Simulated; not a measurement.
# EuS3 (I4/mmm): reference runs

How does EuS3 come out in PBE? The cell is run as given and disturbed.

Everything below comes from runs of the program. Logs are shortened: lines on timing, memory, paths and dates and some standing lists are left out, and cuts for length are marked.

## Step 1: The crystal as given

The structure is tetragonal, space group I4/mmm (No. 139). The conventional cell has a = 3.916 Å, b = 3.916 Å, c = 10.132 Å, α = 90.00°, β = 90.00°, γ = 90.00°. Eu (site symmetry 4/mmm) is surrounded by 4 S at 2.77 Å. Around S (site symmetry 4/mmm) lie 4 Eu at 2.77 Å. S (site symmetry -4m2) is surrounded by 4 S at 2.77 Å.

The cell comes from a database or a generator and needn't be the stable form of this composition.

## Step 2: Single point, PBE, collinear spin, ferromagnetic start

File input.yaml:

```yaml
crystal:
  lattice:
    - [-1.958231, 1.958231, 5.066036]
    - [1.958231, -1.958231, 5.066036]
    - [1.958231, 1.958231, -5.066036]
  atoms:
    - { symbol: Eu, position: [0.0, 0.0, 0.0], spin: 7.0 }
    - { symbol: S, position: [0.5, 0.5, 0.0] }
    - { symbol: S, position: [0.25, 0.75, 0.5] }
    - { symbol: S, position: [0.75, 0.25, 0.5] }
hamiltonian:
  xc: pbe
  pseudopotentials: { kind: paw }
magnetization:
  spin_polarized: true
kpoints:
  mp_grid: { grid: [10, 10, 10] }
scf:
  occupations: { method: fermi_dirac, width: 0.05 }
output:
  forces: true
  stress: true
  eigenvalues: true
  write_density: true
  write_potential: true
  elf: true
  volumetric_format: npy
```

Potentials or basis: built-in PAW.

Run with:

```
dft run input.yaml --threads 2 --pin off --max-ram 5120MiB --backend cpu --events-out ev --progress --plain --runs-dir out
```

What it wrote:

```text
Warning: RAYON_NUM_THREADS=2 ignored (pool sized by the plan → 2); use --threads N
Engine: dft, x86_64-unknown-linux-gnu
Pseudopotentials: kind: paw
Pseudopotential: Eu, paw, valence charge 17, recommended cutoff 420 eV (normal), Eu.paw
Pseudopotential: S, paw, valence charge 6, recommended cutoff 420 eV (normal), S.paw
Functional definition: PBE
  parameter kappa = 0.804
  parameter beta = 0.06672455060314922
  exchange = pbe_x(kappa = kappa, mu = beta*pi^2/3)
  correlation = pbe_c(beta = beta)
Crystal: 4 atoms, lattice volume = 77.706 Å³
Basis set: ecut = 420 eV, 1549 PW (Γ), exchange–correlation on 80×80×80 points (8 copies of the dense FFT grid, shifted against one another)
Bands: 26, of which v1, the nominal top of the filled ones, is band 18 counted from 1 (17 counted from 0)
Symmetry: 16 space group operations
Space group: I4/mmm (ITA 139), of the structure as read, at distance tolerance 4.3e-5 Å
Magnetic group: BNS 139.531 (UNI 1191), of the structure as read, at distance tolerance 4.3e-5 Å
k-points: 102 of 1000
Non-local potential: Eu, projectors of the file, l = 0: 3, l = 1: 2, l = 2: 2, l = 3: 3
Non-local potential: S, projectors of the file, l = 0: 2, l = 1: 2, l = 2: 2
PAW form: soft (Blöchl's): semilocal exchange-correlation on the pseudo side does not see the compensation charge
PAW one-centre angular grid: Eu, 590 points (default); XC on 64 Gauss nodes
PAW one-centre angular grid: S, 110 points (default); XC on 64 Gauss nodes
Initial density: superposition of atomic densities (chi_scale 0.1, normalization cell)
Starting moments: Σ|m| = 7 μB on 1 of 4 sites
Initial wavefunctions: pseudopotential atomic-orbital guess
Functional: x = pbe(κ = 0.804, μ = 0.2195149727645171), c = pbe(β = 0.06672455060314922)
SCF iter   1: F=—  HF=-11475.494722 eV  |F-HF|=—  |Δ(HF+E_count)|=         —  Δρ=2.52e-2 (↑2.48e-2 ↓2.52e-2)  dr2=2.57e0  dr2_m=1.91e-1  M=6.287 μB ∫|m|=6.704 μB  β_m=0.30  ethr=3.10e-3  ⟨swp⟩=6.1  Hψ=24502  notcnv=0
Mixer restart at iter 1: flushing history
preconditioner: auto → Kerker (q_TF=auto, 2.389 Å⁻¹)  [metal: Δε(μ)=0.003 eV  Ē_g=10.667 eV  σ=0.050 eV  W_gap=0.02  n_scr=14 (ndim 8)  ℏωp=24.2 eV  f_vac=0.000  D(μ)=5.66/eV (n_scr^D=60)]
spin=Collinear: Kerker preconditioning applied to the charge; magnetization (m = ρ↑ − ρ↓) channel mixes plain (no charge-response kernel on spin).
SCF iter   2: F=—  HF=-11475.356297 eV  |F-HF|=—  |Δ(HF+E_count)|=   1.38e-1  Δρ=1.69e-2 (↑1.62e-2 ↓1.69e-2)  dr2=1.04e0  dr2_m=9.12e-2  M=6.234 μB ∫|m|=6.737 μB  β_m=0.54  ethr=3.10e-3  ⟨swp⟩=1.7  Hψ=7845  notcnv=0  defer=190
SCF iter   3: F=—  HF=-11475.383109 eV  |F-HF|=—  |Δ(HF+E_count)|=   2.68e-2  Δρ=8.21e-3 (↑8.21e-3 ↓4.34e-3)  dr2=1.14e-1  dr2_m=1.43e-2  M=6.160 μB ∫|m|=6.854 μB  β_m=0.69  ethr=2.97e-3  ⟨swp⟩=2.6  Hψ=8696  notcnv=0  defer=263
SCF iter   4: F=—  HF=-11475.433734 eV  |F-HF|=—  |Δ(HF+E_count)|=         —  Δρ=2.00e-3 (↑2.00e-3 ↓1.83e-3)  dr2=2.97e-2  dr2_m=6.59e-4  M=6.106 μB ∫|m|=6.920 μB  β_m=0.69  ethr=3.26e-4  ⟨swp⟩=3.1  Hψ=11792  notcnv=0  defer=247
Mixer restart at iter 4: flushing history
SCF iter   5: F=—  HF=-11475.430173 eV  |F-HF|=—  |Δ(HF+E_count)|=   3.56e-3  Δρ=3.45e-3 (↑3.45e-3 ↓1.11e-3)  dr2=2.83e-2  dr2_m=1.72e-3  M=6.113 μB ∫|m|=6.952 μB  β_m=0.76  ethr=8.49e-5  ⟨swp⟩=2.0  Hψ=7418  notcnv=0  defer=247
SCF iter   6: F=—  HF=-11475.433870 eV  |F-HF|=—  |Δ(HF+E_count)|=   3.70e-3  Δρ=1.05e-3 (↑1.05e-3 ↓8.54e-4)  dr2=6.98e-3  dr2_m=1.27e-4  M=6.104 μB ∫|m|=6.954 μB  β_m=0.79  ethr=8.09e-5  ⟨swp⟩=2.7  Hψ=10334  notcnv=0  defer=247
SCF iter   7: F=—  HF=-11475.431435 eV  |F-HF|=—  |Δ(HF+E_count)|=   2.44e-3  Δρ=6.34e-4 (↑6.34e-4 ↓3.17e-4)  dr2=5.02e-4  dr2_m=6.03e-5  M=6.103 μB ∫|m|=6.973 μB  β_m=0.89  ethr=2.00e-5  ⟨swp⟩=2.1  Hψ=11008  notcnv=0  defer=246
SCF iter   8: F=—  HF=-11475.432282 eV  |F-HF|=—  |Δ(HF+E_count)|=   8.47e-4  Δρ=2.31e-4 (↑2.31e-4 ↓1.20e-4)  dr2=8.23e-5  dr2_m=7.54e-6  M=6.100 μB ∫|m|=6.963 μB  β_m=0.95  ethr=1.43e-6  ⟨swp⟩=2.0  Hψ=9785  notcnv=0  defer=245
SCF iter   9: F=—  HF=-11475.432559 eV  |F-HF|=—  |Δ(HF+E_count)|=   2.77e-4  Δρ=8.79e-5 (↑8.79e-5 ↓4.20e-5)  dr2=1.66e-5  dr2_m=1.14e-6  M=6.098 μB ∫|m|=6.963 μB  β_m=0.97  ethr=2.35e-7  ⟨swp⟩=2.0  Hψ=8828  notcnv=0  defer=244
SCF iter  10: F=—  HF=-11475.432560 eV  |F-HF|=—  |Δ(HF+E_count)|=   1.25e-6  Δρ=3.37e-5 (↑3.37e-5 ↓1.98e-5)  dr2=2.65e-6  dr2_m=1.37e-7  M=6.097 μB ∫|m|=6.963 μB  β_m=0.99  ethr=4.75e-8  ⟨swp⟩=2.0  Hψ=8718  notcnv=0  defer=243
SCF iter  11: F=—  HF=-11475.432562 eV  |F-HF|=—  |Δ(HF+E_count)|=   2.17e-6  Δρ=1.02e-5 (↑1.02e-5 ↓8.13e-6)  dr2=4.61e-7  dr2_m=4.16e-9  M=6.098 μB ∫|m|=6.963 μB  β_m=0.99  ethr=7.57e-9  ⟨swp⟩=2.0  Hψ=8745  notcnv=0  defer=243
SCF iter  12: F=—  HF=-11475.432563 eV  |F-HF|=—  |Δ(HF+E_count)|=   8.39e-8  Δρ=1.84e-6 (↑1.84e-6 ↓1.67e-6)  dr2=1.07e-8  dr2_m=1.66e-10  M=6.098 μB ∫|m|=6.963 μB  β_m=1.00  ethr=1.32e-9  ⟨swp⟩=2.1  Hψ=7826  notcnv=0  defer=243
SCF iter  13: F=-11475.432563 eV  HF=-11475.432563 eV  |F-HF|=1.34e-8  |Δ(HF+E_count)|=   1.02e-8  Δρ=2.40e-6 (↑2.40e-6 ↓1.15e-6)  dr2=1.51e-8  dr2_m=6.21e-10  M=6.098 μB ∫|m|=6.963 μB  ethr=3.05e-11  ⟨swp⟩=10.2  Hψ=35405  notcnv=0
SCF 1 converged in 13 iterations: F = -11475.432563 eV  dr2 = 1.51e-8
SCF converged after 13 iterations
Magnetization: 6.0976 μB (20.5488 up, 14.4512 down)
Absolute magnetization: 6.9626 μB (∫|ρ↑−ρ↓|, with the PAW one-centre terms)
Spin contamination: 0.3693 ħ² per cell (⟨S²⟩ above its minimum at these occupations)
Per-site moments (μB) at R_I (Å): [(6.390545417069956, 1.1423596958645141), (-0.21286941921662947, 1.1423596958645141), (-0.08948608286150787, 1.1423596958645141), (-0.0894860828615079, 1.1423596958645141)]
Free energy (F): -11475.432563 eV
Harris-Foulkes:  -11475.432563 eV  (|F-HF|=1.34e-8)
Internal energy: -11475.403411 eV  (E = F + TS)
E sigma→0 (E₀):  -11475.417987 eV
Entropy (-TS):   -0.029152 eV (-7.288 meV/atom)
Fermi energy:    10.035516 eV
--- Per-component energies (eV) ---
  E_band       = 43.381380
  E_kinetic    = 676.651777
  E_local      = -2212.615527  (includes V_loc(G=0)·N_el)
  E_nonlocal   = 540.713809
  E_hartree    = 865.528278
  E_xc         = -472.590365
  E_vxc        = -470.446137  (∫ρ·V_xc dr)
  E_paw        = -8177.918700  (= ΣΔE_a)
  E_vpaw       = -221.981610  (= ΣTr[D̂ρ^β])
  E_aug_tail   = 0.000005  (compensation charges beyond the density's cutoff)
  E_ewald      = -2695.172688
  E_smearing   = -0.029152  (= −TS)
  E_closure    = -0.000000  (closes the sum)
  Σ components = -11475.432563   (vs F -11475.432563, Δ=0.00e0)
--- Forces (eV/Å), atoms counted from 1 ---
  atom   1  Eu     0.00000000     0.00000000    -0.00000000
  atom   2  S      0.00000000    -0.00000000    -0.00000000
  atom   3  S      0.00000000     0.00000000     0.00000000
  atom   4  S     -0.00000000     0.00000000    -0.00000000
  max |Σ_I F_I| component: 5.45e-29 eV/Å
--- Stress (GPa, compression-positive) ---
        0.400960       0.000000      -0.000000
        0.000000       0.400960       0.000000
       -0.000000       0.000000       1.245967
  P = ⅓ Tr σ = 0.6826 GPa (6.826 kbar)
--- Band table (eV; the first three rows and the last of 204) ---
  k-point 0 ↑: bands = ["-30.9405", "-9.6338", "-9.5372", "-9.5372", "-4.5186", "-1.7008", "-0.1457", "5.1537", "5.8838", "5.8838", "8.0521", "8.0792", "8.0792", "9.4129", "9.5103", "9.5669", "9.5669", "9.5736", "10.1987", "10.1987", "10.6880", "11.7386", "11.7386", "13.1707", "13.4042", "14.0510"]
  k-point 1 ↑: bands = ["-30.9382", "-9.6276", "-9.5856", "-9.5611", "-4.3468", "-1.5899", "-0.4403", "5.0470", "5.8795", "6.4641", "7.4291", "7.5294", "8.6662", "9.4434", "9.5056", "9.5455", "9.5537", "9.5792", "9.8848", "10.3421", "10.6615", "10.7283", "11.8176", "13.2525", "13.8231", "14.8054"]
  k-point 2 ↑: bands = ["-30.9322", "-9.6859", "-9.6233", "-9.6117", "-3.8768", "-1.4109", "-1.0599", "4.7680", "5.9659", "6.6700", "6.9482", "7.9126", "8.5656", "8.9950", "9.4758", "9.4930", "9.5221", "9.5999", "9.6396", "9.6703", "10.6003", "10.6673", "12.0298", "13.8001", "14.2484", "14.3571"]
  k-point 101 ↓: bands = ["-28.0486", "-7.7161", "-7.4091", "-7.4091", "-3.8945", "-2.5329", "-0.3067", "5.9063", "5.9063", "6.3588", "8.3835", "8.7721", "8.7721", "9.0787", "11.4013", "11.4013", "11.4359", "13.6935", "13.7266", "13.7266", "14.1265", "14.1837", "14.2165", "14.2165", "14.2426", "14.3180"]
```

Wall time 53 s (2 threads of Intel Xeon at 2.50GHz (Skylake/Cascade Lake), shared host); peak memory 0.67 GiB.

What came out:

- Free energy: -11475.4326 eV
- Pressure: 0.7 GPa
- Band gap on the k mesh: none (metal or under the smearing width)
- Net moment: 6.10 μB per cell
- Absolute moment: 6.96 μB per cell
- Site moments: Eu +6.39; S -0.21, -0.09 μB

Levels at points of the mesh, in eV from the Fermi level:
Spin up:
```
              k point  band 16  band 17  band 18  band 19  band 20  band 21  band 22  band 23  band 24  band 25
   (0.00, 0.00, 0.00)    -0.47    -0.47    -0.46     0.16     0.16     0.65     1.70     1.70     3.14     3.37
  (0.00, 0.00, -0.50)    -0.51    -0.50    -0.43    -0.24    -0.17     0.71     2.58     2.67     3.12     3.86
  (0.00, -0.50, 0.00)    -0.57    -0.54    -0.50    -0.45    -0.41    -0.35    -0.24     0.61     4.74     4.85
(-0.50, -0.50, -0.50)    -0.39    -0.39    -0.29     0.11     0.36     0.36     0.87     1.37     1.37     3.22
```
Spin down:
| k point | band 12 | band 13 | band 14 | band 15 | band 16 | band 17 |
| --- | --- | --- | --- | --- | --- | --- |
| (0.00, 0.00, 0.00) | -1.68 | -1.68 | 0.26 | 1.60 | 1.60 | 3.52 |
| (0.00, 0.00, -0.50) | -1.91 | -1.37 | -0.19 | 2.53 | 2.54 | 3.71 |
| (0.00, -0.50, 0.00) | -2.18 | -2.10 | -1.79 | -1.73 | 0.40 | 3.78 |
| (-0.50, -0.50, -0.50) | -1.26 | -1.26 | -0.96 | 1.37 | 1.37 | 1.40 |

Caveat: spin-orbit coupling is left out, which moves the levels of the heavy elements; a cell with one magnetic atom can't hold antiferromagnetic order, which such compounds often take; without U or exact exchange the f levels are misplaced, which can close gaps and shift moments and volumes.

## Step 3: Single point, PBE, collinear spin, ferromagnetic start (atoms moved at random, drawn with an rms of 0.05 Å)

input.yaml: that of step 2 with these lines changed.

```diff
@@ -6,6 +6,6 @@
   atoms:
-    - { symbol: Eu, position: [0.0, 0.0, 0.0], spin: 7.0 }
-    - { symbol: S, position: [0.5, 0.5, 0.0] }
-    - { symbol: S, position: [0.25, 0.75, 0.5] }
-    - { symbol: S, position: [0.75, 0.25, 0.5] }
+    - { symbol: Eu, position: [-0.003528, -0.003337, -0.003025], spin: 7.0 }
+    - { symbol: S, position: [0.51208, 0.5031, 0.011249] }
+    - { symbol: S, position: [0.237204, 0.744691, 0.482217] }
+    - { symbol: S, position: [0.731019, 0.243979, 0.484508] }
 hamiltonian:
```

Potentials or basis: built-in PAW.

Run with:

```
dft run input.yaml --threads 2 --pin off --max-ram 5120MiB --backend cpu --events-out ev --progress --plain --runs-dir out
```

What it wrote:

```text
Warning: RAYON_NUM_THREADS=2 ignored (pool sized by the plan → 2); use --threads N
[... 9 set-up lines as earlier in the session ...]
Crystal: 4 atoms, lattice volume = 77.706 Å³
Basis set: ecut = 420 eV, 1549 PW (Γ), exchange–correlation on 80×80×80 points (8 copies of the dense FFT grid, shifted against one another)
Bands: 26, of which v1, the nominal top of the filled ones, is band 18 counted from 1 (17 counted from 0)
Symmetry: 1 space group operations
Space group: P1 (ITA 1), of the structure as read, at distance tolerance 4.3e-5 Å
Magnetic group: BNS 1.1 (UNI 1), of the structure as read, at distance tolerance 4.3e-5 Å
k-points: 504 of 1000 (time reversal used)
[... 4 set-up lines as earlier in the session ...]
[... 32 lines left out ...]
E sigma→0 (E₀):  -11475.401564 eV
Entropy (-TS):   -0.028945 eV (-7.236 meV/atom)
Fermi energy:    10.041118 eV
--- Per-component energies (eV) ---
  E_band       = 43.423391
  E_kinetic    = 676.727116
  E_local      = -2213.573393  (includes V_loc(G=0)·N_el)
  E_nonlocal   = 540.751624
  E_hartree    = 866.003237
  E_xc         = -472.610978
  E_vxc        = -470.473642  (∫ρ·V_xc dr)
  E_paw        = -8177.936797  (= ΣΔE_a)
  E_vpaw       = -222.004662  (= ΣTr[D̂ρ^β])
  E_aug_tail   = 0.000005  (compensation charges beyond the density's cutoff)
  E_ewald      = -2694.747906
  E_smearing   = -0.028945  (= −TS)
  E_closure    = 0.000000  (closes the sum)
  Σ components = -11475.416036   (vs F -11475.416036, Δ=0.00e0)
--- Forces (eV/Å), atoms counted from 1 ---
  atom   1  Eu     0.05903518     0.26040485    -0.01460553
  atom   2  S     -0.07108242    -0.33860179    -0.17141721
  atom   3  S      0.03643048     0.03509859    -0.00964851
  atom   4  S     -0.02438308     0.04309949     0.19567097
  max |Σ_I F_I| component: 1.14e-6 eV/Å
--- Stress (GPa, compression-positive) ---
        0.658031       0.029405      -0.024067
        0.029405       0.437650      -0.024011
       -0.024067      -0.024011       1.295095
  P = ⅓ Tr σ = 0.7969 GPa (7.969 kbar)
--- Band table (eV; the first three rows and the last of 1008) ---
  k-point 0 ↑: bands = ["-30.9366", "-9.6310", "-9.5372", "-9.5336", "-4.5212", "-1.7006", "-0.1486", "5.1468", "5.8825", "5.8902", "7.8891", "8.0649", "8.2507", "9.4189", "9.5156", "9.5698", "9.5745", "9.5790", "10.1931", "10.2155", "10.6932", "11.7053", "11.7552", "13.1581", "13.4267", "14.0633"]
  k-point 1 ↑: bands = ["-30.9342", "-9.6248", "-9.5850", "-9.5581", "-4.3494", "-1.5900", "-0.4426", "5.0414", "5.8796", "6.4660", "7.3754", "7.5631", "8.6820", "9.4492", "9.5108", "9.5491", "9.5603", "9.5847", "9.8888", "10.3482", "10.6520", "10.7441", "11.8126", "13.2415", "13.8374", "14.7938"]
  k-point 2 ↑: bands = ["-30.9283", "-9.6856", "-9.6205", "-9.6086", "-3.8795", "-1.4115", "-1.0612", "4.7651", "5.9618", "6.6562", "6.9519", "7.9144", "8.5670", "9.0036", "9.4814", "9.4984", "9.5275", "9.6056", "9.6419", "9.6788", "10.6042", "10.6752", "12.0228", "13.7868", "14.2628", "14.3582"]
  k-point 503 ↓: bands = ["-28.0446", "-7.7141", "-7.4105", "-7.4051", "-3.8948", "-2.5324", "-0.3074", "5.9010", "5.9134", "6.3636", "8.3752", "8.7500", "8.7684", "9.0728", "11.3473", "11.4402", "11.4563", "13.6701", "13.7095", "13.8008", "14.1266", "14.1907", "14.2161", "14.2290", "14.2450", "14.3277"]
```

v_z.tsv:

```text
# z_ang	v_es[eV]	v_tot_up[eV]	v_tot_dn[eV]
# format = dft-planar-average/11
# xc	pbe
# density_cutoff_ev	1680
# datasets	Eu=:simpson_from_first_knot:soft	S=:simpson_from_first_knot:soft
# lattice	-1.958231000	1.958231000	5.066036000
# lattice	1.958231000	-1.958231000	5.066036000
# lattice	1.958231000	1.958231000	-5.066036000
# sites	4
# site	63	-0.005549627	-0.006297671	-0.019453578
# site	16	0.004443226	0.039613055	5.085950588
# site	16	1.938069054	-0.049484497	2.531386736
# site	16	-0.004958241	1.902515412	2.484839998
0.000000	3.607767e0	-7.458695e0	-7.319417e0
0.144339	3.616598e0	-7.434566e0	-7.303126e0
0.288678	3.698421e0	-7.329817e0	-7.210183e0
0.433017	3.846600e0	-7.179121e0	-7.068306e0
0.577357	4.053153e0	-6.987366e0	-6.881948e0
0.721696	4.309270e0	-6.744691e0	-6.644919e0
[... 32 lines left out ...]
5.484887	3.823245e0	-7.134251e0	-7.004555e0
5.629226	3.676231e0	-7.361205e0	-7.223346e0
```

It took 6.5 min on 2 threads of Intel Xeon at 2.50GHz (Skylake/Cascade Lake), shared host; peak memory 1.6 GiB.

What came out:

| Item | Value |
| --- | --- |
| Free energy | -11475.4160 eV |
| Pressure | 0.8 GPa |
| Largest force | 0.386 eV/Å |
| Band gap on the k mesh | none (metal or under the smearing width) |
| Net moment | 6.10 μB per cell |
| Absolute moment | 6.96 μB per cell |
| Site moments | Eu +6.38; S -0.21, -0.09 μB |

Forces in eV/Å, atoms in the order of the input:
```
Eu   0.059  0.260 -0.015
S   -0.071 -0.339 -0.171
S    0.036  0.035 -0.010
S   -0.024  0.043  0.196
```

Stress tensor (GPa, compression positive):
```
 0.66  0.03 -0.02
 0.03  0.44 -0.02
-0.02 -0.02  1.30
```

Levels at points of the mesh, in eV from the Fermi level:
Spin up:
```csv
k point,band 17,band 18,band 19,band 20,band 21,band 22,band 23,band 24
"(0.00, 0.00, 0.00)",-0.47,-0.46,0.15,0.17,0.65,1.66,1.71,3.12
"(0.00, 0.00, -0.50)",-0.50,-0.43,-0.24,-0.17,0.70,2.56,2.66,3.12
"(0.00, -0.50, 0.00)",-0.54,-0.50,-0.45,-0.41,-0.35,-0.25,0.59,4.74
"(0.00, -0.50, -0.50)",-0.54,-0.51,-0.45,-0.41,-0.36,-0.23,0.65,4.72
"(-0.50, 0.00, 0.00)",-0.54,-0.51,-0.45,-0.41,-0.36,-0.23,0.64,4.72
"(-0.50, 0.00, -0.50)",-0.54,-0.50,-0.45,-0.41,-0.34,-0.25,0.57,4.74
"(-0.50, -0.50, 0.00)",-0.50,-0.43,-0.24,-0.18,0.70,2.56,2.66,3.12
"(-0.50, -0.50, -0.50)",-0.39,-0.29,0.10,0.32,0.35,0.91,1.29,1.42
```
Spin down:
| k point | band 12 | band 13 | band 14 | band 15 | band 16 | band 17 |
| --- | --- | --- | --- | --- | --- | --- |
| (0.00, 0.00, 0.00) | -1.71 | -1.56 | 0.27 | 1.55 | 1.62 | 3.49 |
| (0.00, 0.00, -0.50) | -1.90 | -1.36 | -0.20 | 2.51 | 2.53 | 3.71 |
| (0.00, -0.50, 0.00) | -2.17 | -2.11 | -1.80 | -1.71 | 0.39 | 3.78 |
| (0.00, -0.50, -0.50) | -2.26 | -2.08 | -1.76 | -1.72 | 0.44 | 3.78 |
| (-0.50, 0.00, 0.00) | -2.27 | -2.13 | -1.76 | -1.68 | 0.44 | 3.78 |
| (-0.50, 0.00, -0.50) | -2.10 | -2.04 | -1.84 | -1.76 | 0.37 | 3.78 |
| (-0.50, -0.50, 0.00) | -1.90 | -1.37 | -0.20 | 2.50 | 2.53 | 3.71 |
| (-0.50, -0.50, -0.50) | -1.29 | -1.27 | -0.97 | 1.31 | 1.40 | 1.42 |

Caveat: spin-orbit coupling is left out, which moves the levels of the heavy elements; a cell with one magnetic atom can't hold antiferromagnetic order, which such compounds often take; without U or exact exchange the f levels are misplaced, which can close gaps and shift moments and volumes.
